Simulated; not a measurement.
**ZnCd3Os: a trial structure relaxed**

Where does this trial cell of ZnCd3Os go when cell and atoms are let free?

Computed with an electronic-structure code (DFT PBE, scalar-relativistic, plane waves, PAW, unless a step's input says otherwise).

## 1. Starting point

The structure is cubic, space group Pm-3m (No. 221). The conventional cell has a = 4.508 Å, b = 4.508 Å, c = 4.508 Å, α = 90.00°, β = 90.00°, γ = 90.00°. Zn (site symmetry m-3m) has 6 Cd at 2.25 Å as nearest neighbours. Cd (site symmetry 4/mmm) is surrounded by 2 Zn at 2.25 Å. Os (site symmetry m-3m) has 12 Cd at 3.19 Å as nearest neighbours.

Structure file:

```cif
data_structure
_symmetry_space_group_name_H-M 'Pm-3m'
_symmetry_Int_Tables_number 221
_cell_length_a 4.5081
_cell_length_b 4.5081
_cell_length_c 4.5081
_cell_angle_alpha 90.000
_cell_angle_beta 90.000
_cell_angle_gamma 90.000
_cell_volume 91.62
loop_
_atom_site_label
_atom_site_type_symbol
_atom_site_symmetry_multiplicity
_atom_site_Wyckoff_symbol
_atom_site_fract_x
_atom_site_fract_y
_atom_site_fract_z
_atom_site_occupancy
Zn1 Zn 1 b 0.50000 0.50000 0.50000 1
Cd1 Cd 3 c 0.50000 0.00000 0.50000 1
Os1 Os 1 a 0.00000 0.00000 0.00000 1
```

Recipe of the guess: species swapped into a database cell of BaLiH3 (Pm-3m, No. 221), with Os on the Ba sites, Zn on the Li sites and Cd on the H sites. Lengths come from tabulated atomic sizes and are only a guess.

## 2. A first look at the guess

File input.yaml:

```yaml
crystal:
  lattice:
    - [4.50813661, 0.0, 0.0]
    - [0.0, 4.50813661, 0.0]
    - [0.0, 0.0, 4.50813661]
  atoms:
    - { symbol: Zn, position: [0.5, 0.5, 0.5] }
    - { symbol: Cd, position: [0.5, 0.0, 0.5] }
    - { symbol: Cd, position: [0.5, 0.5, 0.0] }
    - { symbol: Cd, position: [0.0, 0.5, 0.5] }
    - { symbol: Os, position: [0.0, 0.0, 0.0] }
basis:
  ecutwfc: 420
kpoints:
  mp_grid: { grid: [4, 4, 4] }
hamiltonian:
  xc: pbe
scf:
  occupations: { method: gaussian, width: 0.1 }
  lower_state_search: "off"
output:
  forces: true
  stress: true
  eigenvalues: true
```

On the command line:

```
$ dft run input.yaml --threads 1 --pin off --max-ram 2048MiB --backend cpu --events-out ev --progress --plain --runs-dir out
```

What it wrote (excerpt; [...] marks lines left out):

```text
[...]
SCF converged after 7 iterations
Free energy (F): -39459.375906 eV
[...]
E sigma→0 (E₀):  -39459.365593 eV
Entropy (-TS):   -0.020626 eV (-4.125 meV/atom)
Fermi energy:    15.860134 eV
[...]
--- Forces (eV/Å), atoms counted from 1 ---
  atom   1  Zn     0.00000000     0.00000000    -0.00000000
  atom   2  Cd     0.00000000    -0.00000000     0.00000000
  atom   3  Cd     0.00000000     0.00000000    -0.00000000
  atom   4  Cd     0.00000000    -0.00000000    -0.00000000
  atom   5  Os    -0.00000000    -0.00000000    -0.00000000
[...]
--- Stress (GPa, compression-positive) ---
       19.288770      -0.000000       0.000000
        0.000000      19.288770       0.000000
        0.000000       0.000000      19.288770
  P = ⅓ Tr σ = 19.2888 GPa (192.888 kbar)
--- Band table (eV; the first three rows and the last of 10) ---
[...]
```

Run time: 1.9 s. Hardware: 1 thread of Intel Xeon 6975P-C (Granite Rapids), shared host; peak memory 0.44 GiB.

Read-out: pressure 19.3 GPa, largest force 0.00 eV/Å, gap on this mesh none (metal). A guess like this is first relaxed loosely on the coarse mesh.

## 3. Coarse relaxation

Changes to input.yaml since step 2:

```diff
@@ -24 +24,6 @@
   eigenvalues: true
+relax:
+  adjacent_minimum: "off"
+  f_tol: 0.04
+  max_steps: 70
+  cell: { stress_tol: 0.4 }
```

On the command line:

```
$ dft run input.yaml --threads 1 --pin off --max-ram 2048MiB --backend cpu --events-out ev --progress --plain --runs-dir out
```

What it wrote:

```text
Warning: RAYON_NUM_THREADS=1 ignored (pool sized by the plan → 1); use --threads N
Engine: dft, x86_64-unknown-linux-gnu
Pseudopotentials: kind: paw
Pseudopotential: Zn, paw, valence charge 12, recommended cutoff 420 eV (normal), Zn.paw
Pseudopotential: Cd, paw, valence charge 20, recommended cutoff 420 eV (normal), Cd.paw
Pseudopotential: Os, paw, valence charge 16, recommended cutoff 420 eV (normal), Os.paw
Functional definition: PBE
  parameter kappa = 0.804
  parameter beta = 0.06672455060314922
  exchange = pbe_x(kappa = kappa, mu = beta*pi^2/3)
  correlation = pbe_c(beta = beta)
Crystal: 5 atoms, lattice volume = 91.620 Å³
Basis set: ecut = 420 eV, 1791 PW (Γ), exchange–correlation on 64×64×64 points (8 copies of the dense FFT grid, shifted against one another)
Bands: 53, of which v1, the nominal top of the filled ones, is band 44 counted from 1 (43 counted from 0)
Symmetry: 48 space group operations
Space group: Pm-3m (ITA 221), of the structure as read, at distance tolerance 4.5e-5 Å
k-points: 10 of 64
Non-local potential: Zn, projectors of the file, l = 0: 2, l = 1: 2, l = 2: 3, l = 3: 1
Non-local potential: Cd, projectors of the file, l = 0: 3, l = 1: 2, l = 2: 2, l = 3: 1
Non-local potential: Os, projectors of the file, l = 0: 3, l = 1: 2, l = 2: 2, l = 3: 1
PAW form: soft (Blöchl's): semilocal exchange-correlation on the pseudo side does not see the compensation charge
PAW one-centre angular grid: Zn, 590 points (default); XC on 64 Gauss nodes
PAW one-centre angular grid: Cd, 590 points (default); XC on 64 Gauss nodes
PAW one-centre angular grid: Os, 590 points (default); XC on 64 Gauss nodes
Initial density: superposition of atomic densities (neutral atoms: chi_scale 0, normalization atom), corrected by the library's trained network
Initial wavefunctions: pseudopotential atomic-orbital guess
Functional: x = pbe(κ = 0.804, μ = 0.2195149727645171), c = pbe(β = 0.06672455060314922)
SCF iter   1: F=—  HF=-39459.393532 eV  |F-HF|=—  |Δ(HF+E_count)|=         —  Δρ=7.81e-3  dr2=1.65e-1  ethr=1.77e-3  ⟨swp⟩=6.5  Hψ=1967  notcnv=0  defer=1
preconditioner: auto → Resta (q_TF=auto, 2.710 Å⁻¹)  ε∞=7.1  [insulator: Δε(μ)=0.125 eV  Ē_g=11.710 eV  σ=0.100 eV  W_gap=0.52  n_scr=26 (ndim 8)  ℏωp=29.0 eV  f_vac=0.000  D(μ)=4.16/eV (n_scr^D=32)  ε∞_Penn≈7.1]
SCF iter   2: F=—  HF=-39459.380717 eV  |F-HF|=—  |Δ(HF+E_count)|=   1.28e-2  Δρ=3.68e-3  dr2=3.91e-2  ethr=1.88e-4  ⟨swp⟩=1.0  Hψ=610  notcnv=0  defer=3
SCF iter   3: F=—  HF=-39459.376098 eV  |F-HF|=—  |Δ(HF+E_count)|=   4.62e-3  Δρ=8.27e-4  dr2=1.16e-3  ethr=4.44e-5  ⟨swp⟩=1.6  Hψ=516  notcnv=0  defer=3
SCF iter   4: F=—  HF=-39459.375974 eV  |F-HF|=—  |Δ(HF+E_count)|=   1.24e-4  Δρ=3.57e-4  dr2=9.31e-5  ethr=1.32e-6  ⟨swp⟩=2.0  Hψ=757  notcnv=0  defer=3
SCF iter   5: F=—  HF=-39459.375907 eV  |F-HF|=—  |Δ(HF+E_count)|=   6.70e-5  Δρ=1.16e-4  dr2=1.75e-5  ethr=1.06e-7  ⟨swp⟩=2.0  Hψ=774  notcnv=0  defer=3
SCF iter   6: F=—  HF=-39459.375906 eV  |F-HF|=—  |Δ(HF+E_count)|=   6.11e-7  Δρ=3.28e-5  dr2=9.44e-7  ethr=1.98e-8  ⟨swp⟩=2.2  Hψ=684  notcnv=0  defer=3
SCF iter   7: F=-39459.375906 eV  HF=-39459.375906 eV  |F-HF|=2.37e-8  |Δ(HF+E_count)|=   1.16e-8  Δρ=8.24e-6  dr2=8.26e-8  ethr=1.14e-10  ⟨swp⟩=8.9  Hψ=2320  notcnv=0
SCF 1 converged in 7 iterations: F = -39459.375906 eV  dr2 = 8.26e-8
relax step   1: F+E_penalty+E_count = -39459.37590603 eV  Δ(F+E_penalty+E_count) = +0.000e0 eV  max|allowed force component| = 4.674e-28 eV/Å  Δτ_max = 0.0000 Å  P = +19.289 GPa  Ω = 91.620 Å³  (7 SCF iters, dr2 threshold 1.00e-7 eV, accepted)
Crystal: 5 atoms, lattice volume = 105.683 Å³
Basis set: ecut = 420 eV, 2103 PW (Γ), exchange–correlation on 64×64×64 points (8 copies of the dense FFT grid, shifted against one another)
Initial density: handed on by an earlier stage of this run
Initial wavefunctions: those handed on with the density
iter 1 solved again at ethr=1.10e-4 eV; its pass at ethr=3.10e-3 eV (dr2=9.68e-2 eV) is discarded
SCF iter   1: F=—  HF=-39460.295023 eV  |F-HF|=—  |Δ(HF+E_count)|=         —  Δρ=7.63e-3  dr2=9.68e-2  ethr=1.10e-4  ⟨swp⟩=1.8  Hψ=2906  notcnv=0
preconditioner: auto → Resta (q_TF=auto, 2.646 Å⁻¹)  ε∞=7.1  [insulator: Δε(μ)=0.165 eV  Ē_g=10.989 eV  σ=0.100 eV  W_gap=0.55  n_scr=26 (ndim 8)  ℏωp=27.0 eV  f_vac=0.000  D(μ)=4.10/eV (n_scr^D=26)  ε∞_Penn≈7.1]
SCF iter   2: F=—  HF=-39460.276285 eV  |F-HF|=—  |Δ(HF+E_count)|=   1.87e-2  Δρ=3.12e-3  dr2=1.90e-2  ethr=1.10e-4  ⟨swp⟩=1.9  Hψ=707  notcnv=0
SCF iter   3: F=—  HF=-39460.271821 eV  |F-HF|=—  |Δ(HF+E_count)|=   4.46e-3  Δρ=9.61e-4  dr2=8.74e-4  ethr=2.15e-5  ⟨swp⟩=2.0  Hψ=723  notcnv=0
SCF iter   4: F=—  HF=-39460.271780 eV  |F-HF|=—  |Δ(HF+E_count)|=   4.14e-5  Δρ=7.09e-4  dr2=3.58e-4  ethr=9.93e-7  ⟨swp⟩=2.2  Hψ=908  notcnv=0
SCF iter   5: F=—  HF=-39460.271629 eV  |F-HF|=—  |Δ(HF+E_count)|=   1.50e-4  Δρ=1.45e-4  dr2=2.59e-5  ethr=4.07e-7  ⟨swp⟩=2.0  Hψ=789  notcnv=0
SCF iter   6: F=—  HF=-39460.271627 eV  |F-HF|=—  |Δ(HF+E_count)|=   2.63e-6  Δρ=3.85e-5  dr2=1.17e-6  ethr=2.95e-8  ⟨swp⟩=2.1  Hψ=831  notcnv=0
SCF iter   7: F=-39460.271627 eV  HF=-39460.271627 eV  |F-HF|=3.20e-7  |Δ(HF+E_count)|=   5.89e-7  Δρ=2.02e-5  dr2=3.80e-7  ethr=5.68e-10  ⟨swp⟩=7.6  Hψ=2345  notcnv=0
SCF 2 converged in 7 iterations: F = -39460.271627 eV  dr2 = 3.80e-7
relax step   2: F+E_penalty+E_count = -39460.27162709 eV  Δ(F+E_penalty+E_count) = -8.957e-1 eV  max|allowed force component| = 3.313e-29 eV/Å  Δτ_max = 0.0000 Å  P = +3.375 GPa  Ω = 105.683 Å³  energy of the carried Pulay correction = -7.250e-3 eV  (7 SCF iters, dr2 threshold 5.00e-7 eV, accepted)
Crystal: 5 atoms, lattice volume = 109.234 Å³
iter 1 solved again at ethr=2.32e-6 eV; its pass at ethr=3.10e-3 eV (dr2=2.04e-3 eV) is discarded
SCF iter   1: F=—  HF=-39460.318038 eV  |F-HF|=—  |Δ(HF+E_count)|=         —  Δρ=1.57e-3  dr2=2.73e-3  ethr=2.32e-6  ⟨swp⟩=2.0  Hψ=2658  notcnv=0
preconditioner: auto → Resta (q_TF=auto, 2.632 Å⁻¹)  ε∞=7.2  [insulator: Δε(μ)=0.170 eV  Ē_g=10.709 eV  σ=0.100 eV  W_gap=0.54  n_scr=32 (ndim 8)  ℏωp=26.6 eV  f_vac=0.000  D(μ)=3.99/eV (n_scr^D=26)  ε∞_Penn≈7.2]
SCF iter   2: F=—  HF=-39460.317341 eV  |F-HF|=—  |Δ(HF+E_count)|=   6.97e-4  Δρ=6.26e-4  dr2=5.19e-4  ethr=2.32e-6  ⟨swp⟩=2.0  Hψ=716  notcnv=0
SCF iter   3: F=—  HF=-39460.317182 eV  |F-HF|=—  |Δ(HF+E_count)|=   1.59e-4  Δρ=3.09e-4  dr2=7.23e-5  ethr=5.90e-7  ⟨swp⟩=2.0  Hψ=806  notcnv=0
SCF iter   4: F=—  HF=-39460.317173 eV  |F-HF|=—  |Δ(HF+E_count)|=   8.98e-6  Δρ=1.32e-4  dr2=1.37e-5  ethr=8.22e-8  ⟨swp⟩=2.5  Hψ=746  notcnv=0
SCF iter   5: F=—  HF=-39460.317173 eV  |F-HF|=—  |Δ(HF+E_count)|=   2.72e-8  Δρ=5.08e-5  dr2=2.83e-6  ethr=1.55e-8  ⟨swp⟩=2.0  Hψ=726  notcnv=0
SCF iter   6: F=-39460.317173 eV  HF=-39460.317173 eV  |F-HF|=3.41e-8  |Δ(HF+E_count)|=   5.15e-8  Δρ=9.02e-6  dr2=9.54e-8  ethr=5.68e-10  ⟨swp⟩=4.5  Hψ=2383  notcnv=0
SCF 3 converged in 6 iterations: F = -39460.317173 eV  dr2 = 9.54e-8
relax step   3: F+E_penalty+E_count = -39460.31717304 eV  Δ(F+E_penalty+E_count) = -4.555e-2 eV  max|allowed force component| = 3.592e-29 eV/Å  Δτ_max = 0.0000 Å  P = +0.962 GPa  Ω = 109.234 Å³  energy of the carried Pulay correction = -8.922e-3 eV  (6 SCF iters, dr2 threshold 5.00e-7 eV, accepted)
Crystal: 5 atoms, lattice volume = 110.717 Å³
Basis set: ecut = 420 eV, 2109 PW (Γ), exchange–correlation on 64×64×64 points (8 copies of the dense FFT grid, shifted against one another)
iter 1 solved again at ethr=4.86e-7 eV; its pass at ethr=3.10e-3 eV (dr2=4.27e-4 eV) is discarded
SCF iter   1: F=—  HF=-39460.321373 eV  |F-HF|=—  |Δ(HF+E_count)|=         —  Δρ=6.23e-4  dr2=4.01e-4  ethr=4.86e-7  ⟨swp⟩=2.9  Hψ=2638  notcnv=0
preconditioner: auto → Resta (q_TF=auto, 2.626 Å⁻¹)  ε∞=7.2  [insulator: Δε(μ)=0.171 eV  Ē_g=10.622 eV  σ=0.100 eV  W_gap=0.55  n_scr=32 (ndim 8)  ℏωp=26.4 eV  f_vac=0.000  D(μ)=4.05/eV (n_scr^D=26)  ε∞_Penn≈7.2]
SCF iter   2: F=—  HF=-39460.321284 eV  |F-HF|=—  |Δ(HF+E_count)|=   8.98e-5  Δρ=2.51e-4  dr2=7.75e-5  ethr=4.56e-7  ⟨swp⟩=2.0  Hψ=710  notcnv=0
SCF iter   3: F=—  HF=-39460.321258 eV  |F-HF|=—  |Δ(HF+E_count)|=   2.57e-5  Δρ=1.26e-4  dr2=1.25e-5  ethr=8.81e-8  ⟨swp⟩=2.0  Hψ=809  notcnv=0
SCF iter   4: F=—  HF=-39460.321254 eV  |F-HF|=—  |Δ(HF+E_count)|=   3.59e-6  Δρ=5.17e-5  dr2=2.27e-6  ethr=1.42e-8  ⟨swp⟩=2.5  Hψ=759  notcnv=0
SCF iter   5: F=—  HF=-39460.321254 eV  |F-HF|=—  |Δ(HF+E_count)|=   5.20e-8  Δρ=2.10e-5  dr2=5.07e-7  ethr=2.58e-9  ⟨swp⟩=2.0  Hψ=726  notcnv=0
SCF iter   6: F=-39460.321254 eV  HF=-39460.321254 eV  |F-HF|=4.95e-9  |Δ(HF+E_count)|=   1.80e-8  Δρ=3.39e-6  dr2=1.48e-8  ethr=5.68e-10  ⟨swp⟩=5.3  Hψ=1975  notcnv=0
SCF 4 converged in 6 iterations: F = -39460.321254 eV  dr2 = 1.48e-8
relax step   4: F+E_penalty+E_count = -39460.32125432 eV  Δ(F+E_penalty+E_count) = -4.081e-3 eV  max|allowed force component| = 3.108e-29 eV/Å  Δτ_max = 0.0000 Å  P = +0.078 GPa  Ω = 110.717 Å³  energy of the carried Pulay correction = -9.602e-3 eV  (6 SCF iters, dr2 threshold 5.00e-7 eV, accepted)
Basis set: ecut = 420 eV, 2109 PW (Γ), exchange–correlation on 72×72×72 points (8 copies of the dense FFT grid, shifted against one another)
Initial wavefunctions: pseudopotential atomic-orbital guess (no wavefunctions were taken with the density)
iter 1 solved again at ethr=1.18e-6 eV; its pass at ethr=3.10e-3 eV (dr2=1.04e-3 eV) is discarded
SCF iter   1: F=—  HF=-39460.327435 eV  |F-HF|=—  |Δ(HF+E_count)|=         —  Δρ=1.04e-3  dr2=4.95e-5  ethr=1.18e-6  ⟨swp⟩=2.5  Hψ=3051  notcnv=0
preconditioner: auto → Resta (q_TF=auto, 2.626 Å⁻¹)  ε∞=7.2  [insulator: Δε(μ)=0.171 eV  Ē_g=10.613 eV  σ=0.100 eV  W_gap=0.55  n_scr=32 (ndim 8)  ℏωp=26.4 eV  f_vac=0.000  D(μ)=4.04/eV (n_scr^D=26)  ε∞_Penn≈7.2]
SCF iter   2: F=—  HF=-39460.331216 eV  |F-HF|=—  |Δ(HF+E_count)|=   3.78e-3  Δρ=5.28e-4  dr2=1.43e-5  ethr=5.62e-8  ⟨swp⟩=2.8  Hψ=817  notcnv=0
SCF iter   3: F=—  HF=-39460.332451 eV  |F-HF|=—  |Δ(HF+E_count)|=   1.23e-3  Δρ=5.92e-5  dr2=4.18e-7  ethr=1.63e-8  ⟨swp⟩=2.0  Hψ=799  notcnv=0
SCF iter   4: F=—  HF=-39460.332457 eV  |F-HF|=—  |Δ(HF+E_count)|=   5.96e-6  Δρ=1.57e-5  dr2=1.71e-7  ethr=4.75e-10  ⟨swp⟩=2.0  Hψ=799  notcnv=0
SCF iter   5: F=—  HF=-39460.332457 eV  |F-HF|=—  |Δ(HF+E_count)|=   4.03e-9  Δρ=3.87e-6  dr2=1.29e-8  ethr=1.94e-10  ⟨swp⟩=2.0  Hψ=729  notcnv=0
SCF iter   6: F=-39460.332457 eV  HF=-39460.332457 eV  |F-HF|=4.29e-10  |Δ(HF+E_count)|=   2.31e-9  Δρ=9.72e-7  dr2=7.01e-10  ethr=3.64e-12  ⟨swp⟩=5.1  Hψ=1797  notcnv=0
SCF 5 converged in 6 iterations: F = -39460.332457 eV  dr2 = 7.01e-10
relax step   5: F+E_penalty+E_count = -39460.33245719 eV  Δ(F+E_penalty+E_count) = -1.120e-2 eV  max|allowed force component| = 4.304e-29 eV/Å  Δτ_max = 0.0000 Å  P = +0.179 GPa  Ω = 110.717 Å³  stress off target by 1.79e-1 GPa  SCF on the basis re-selected at this cell (its energy is not comparable with the rows above)  (6 SCF iters)
basis re-selected at this cell: Δ(F+E_penalty+E_count) = -1.120e-2 eV, ΔP = +0.101 GPa vs the last step (what re-selecting the basis moved, of the pressure what is left beyond the Pulay correction that the steps carried, after the strain that the cell walked since its last selection, with what the two solves' SCF thresholds leave and, on support functions, any second-order correction that the steps lacked; it is no measure of the basis error at this ecutwfc). The dense FFT grid was sized anew with the basis: this SCF ran on 36×36×36 points, the steps before it on 32×32×32, so part of this shift can come from that change (see relax.cell in the input reference). This SCF's stress stands 1.79e-1 GPa from its target on what of the cell is left free (relax.cell.stress_tol is 4.00e-1 GPa) and its largest allowed force component is 4.30e-29 eV/Å (relax.f_tol is 4.00e-2 eV/Å): within both
SCF converged after 6 iterations
Free energy (F): -39460.332457 eV
Harris-Foulkes:  -39460.332457 eV  (|F-HF|=4.29e-10)
Internal energy: -39460.312260 eV  (E = F + TS)
E sigma→0 (E₀):  -39460.322358 eV
Entropy (-TS):   -0.020198 eV (-4.040 meV/atom)
Fermi energy:    12.256441 eV
--- Per-component energies (eV) ---
  E_band       = -1503.716158
  E_kinetic    = 2207.904721
  E_local      = -13014.532063  (includes V_loc(G=0)·N_el)
  E_nonlocal   = 702.502772
  E_hartree    = 5904.264873
  E_xc         = -932.248540
  E_vxc        = -998.051827  (∫ρ·V_xc dr)
  E_paw        = -23079.322856  (= ΣΔE_a)
  E_vpaw       = -2210.070454  (= ΣTr[D̂ρ^β])
  E_aug_tail   = -0.000436  (compensation charges beyond the density's cutoff)
  E_ewald      = -11248.880731
  E_smearing   = -0.020198  (= −TS)
  E_closure    = -0.000000  (closes the sum)
  Σ components = -39460.332457   (vs F -39460.332457, Δ=0.00e0)
--- Forces (eV/Å), atoms counted from 1 ---
  atom   1  Zn     0.00000000     0.00000000     0.00000000
  atom   2  Cd    -0.00000000     0.00000000     0.00000000
  atom   3  Cd     0.00000000     0.00000000     0.00000000
  atom   4  Cd     0.00000000     0.00000000    -0.00000000
  atom   5  Os    -0.00000000     0.00000000     0.00000000
  max |Σ_I F_I| component: 1.00e-28 eV/Å
--- Stress (GPa, compression-positive) ---
        0.179380       0.000000      -0.000000
        0.000000       0.179380      -0.000000
       -0.000000      -0.000000       0.179380
  P = ⅓ Tr σ = 0.1794 GPa (1.794 kbar)
--- Band table (eV; the first three rows and the last of 10) ---
  k-point 0: bands = ["-90.5223", "-90.5216", "-90.5216", "-72.5830", "-51.7090", "-51.7090", "-51.7090", "-51.5100", "-51.5100", "-51.5100", "-51.5092", "-51.5092", "-51.5092", "-32.0150", "-32.0150", "-32.0150", "1.7139", "2.2730", "2.2730", "2.5662", "2.5662", "2.5662", "3.5487", "3.5487", "3.7889", "3.7889", "3.7889", "3.9326", "3.9326", "3.9326", "4.0850", "4.6158", "4.6486", "4.6486", "4.6486", "5.1042", "5.1042", "10.8848", "10.8848", "10.8848", "10.9429", "10.9429", "12.0268", "12.0268", "12.0268", "12.4912", "14.4140", "14.4140", "17.3133", "17.3133", "17.3133", "18.2300", "18.2300"]
  k-point 1: bands = ["-90.5222", "-90.5217", "-90.5216", "-72.5830", "-51.7092", "-51.7090", "-51.7090", "-51.5101", "-51.5099", "-51.5099", "-51.5094", "-51.5094", "-51.5093", "-32.0152", "-32.0150", "-32.0150", "1.8652", "2.2761", "2.5174", "2.5801", "2.7253", "2.7253", "3.5695", "3.6248", "3.7498", "3.7498", "3.7740", "3.8015", "3.8015", "3.9326", "4.0290", "4.5657", "4.5657", "4.6485", "4.7021", "4.9934", "5.1037", "8.3973", "10.9027", "10.9027", "11.0944", "11.6456", "12.0195", "12.4384", "12.4384", "13.3119", "13.9152", "15.4704", "16.3452", "16.3452", "16.7791", "17.9481", "18.6822"]
  k-point 2: bands = ["-90.5220", "-90.5218", "-90.5216", "-72.5830", "-51.7094", "-51.7090", "-51.7090", "-51.5101", "-51.5097", "-51.5097", "-51.5096", "-51.5096", "-51.5093", "-32.0154", "-32.0150", "-32.0150", "1.9456", "2.2792", "2.5944", "3.0022", "3.0022", "3.1017", "3.4430", "3.4430", "3.5707", "3.7383", "3.7586", "3.8017", "3.8017", "3.9327", "3.9358", "4.1062", "4.5073", "4.5073", "4.6484", "5.1033", "5.7051", "6.7309", "10.8575", "10.8575", "11.3008", "11.9818", "12.0123", "13.2707", "13.2707", "13.3859", "13.7224", "14.2176", "15.0218", "15.0218", "17.7807", "19.9280", "19.9280"]
  k-point 9: bands = ["-90.5218", "-90.5218", "-90.5218", "-72.5830", "-51.7164", "-51.7059", "-51.7059", "-51.5128", "-51.5128", "-51.5128", "-51.5065", "-51.5065", "-51.5065", "-32.0153", "-32.0153", "-32.0153", "2.8233", "2.8233", "2.8233", "3.4199", "3.4742", "3.4742", "3.4742", "3.4786", "3.4786", "3.4786", "3.8256", "3.8256", "3.8880", "3.8880", "3.9523", "3.9523", "3.9523", "3.9954", "3.9954", "3.9954", "6.5247", "8.9909", "8.9909", "8.9909", "11.5066", "11.5066", "11.5066", "12.0439", "12.2161", "12.2161", "13.0266", "13.0266", "13.0266", "21.7796", "21.7796", "22.8180", "22.8492"]
--- Relaxed structure (4 steps of the walk, 4 accepted, 1 SCFs on fresh bases) ---
  F+E_penalty+E_count = -39460.33245719 eV   max|allowed force component| = 4.304e-29 eV/Å   (the final SCF, on the basis selected at the relaxed cell)
  cell:  # Å, volume = 110.7166 Å³
    - [4.801802670463209, -3.0754693799433673e-33, -2.5679065925163142e-33]
    - [-2.1446032401562035e-33, 4.801802670463209, -2.5679065925163148e-34]
    - [-2.5679065925163142e-33, -6.419766481290785e-35, 4.801802670463209]
  atoms:
    - { symbol: Zn, position: [0.5, 0.5, 0.5] }
    - { symbol: Cd, position: [0.5, -4.101234959275704e-34, 0.5] }
    - { symbol: Cd, position: [0.5, 0.5, -3.189849412769095e-34] }
    - { symbol: Cd, position: [2.506310252878217e-34, 0.5, 0.5] }
    - { symbol: Os, position: [4.215158152602044e-34, -5.810082858969029e-34, 1.367078319758119e-34] }
```

It took 9.4 s on 1 thread of Intel Xeon 6975P-C (Granite Rapids), shared host; peak memory 0.49 GiB.

Relaxation path:

```csv
step,energy from step 1 (eV/cell),largest force component (eV/Å),pressure (GPa),volume (Å³)
1,0.0000,0.0000,19.29,91.62
2,-0.8957,0.0000,3.37,105.68
3,-0.9413,0.0000,0.96,109.23
4,-0.9453,0.0000,0.08,110.72
5,-0.9566,0.0000,0.18,110.72
```

Step 1 is the start. Step 5 repeats the geometry before it on a plane-wave basis chosen anew for that cell, so its energy need not be comparable with the rows above.

|  | before | after | change |
| --- | --- | --- | --- |
| a (Å) | 4.508 | 4.802 | +6.5 % |
| b (Å) | 4.508 | 4.802 | +6.5 % |
| c (Å) | 4.508 | 4.802 | +6.5 % |
| volume (Å³/atom) | 18.32 | 22.14 | +20.8 % |
| shortest distance (Å) | 2.254 | 2.401 | +6.5 % |
| space group (0.01 Å) | Pm-3m | Pm-3m | same |

Forces and stress were held to the start's 48 operations: a distortion of lower symmetry was not tested.

(Continued in part 2 of 3.)
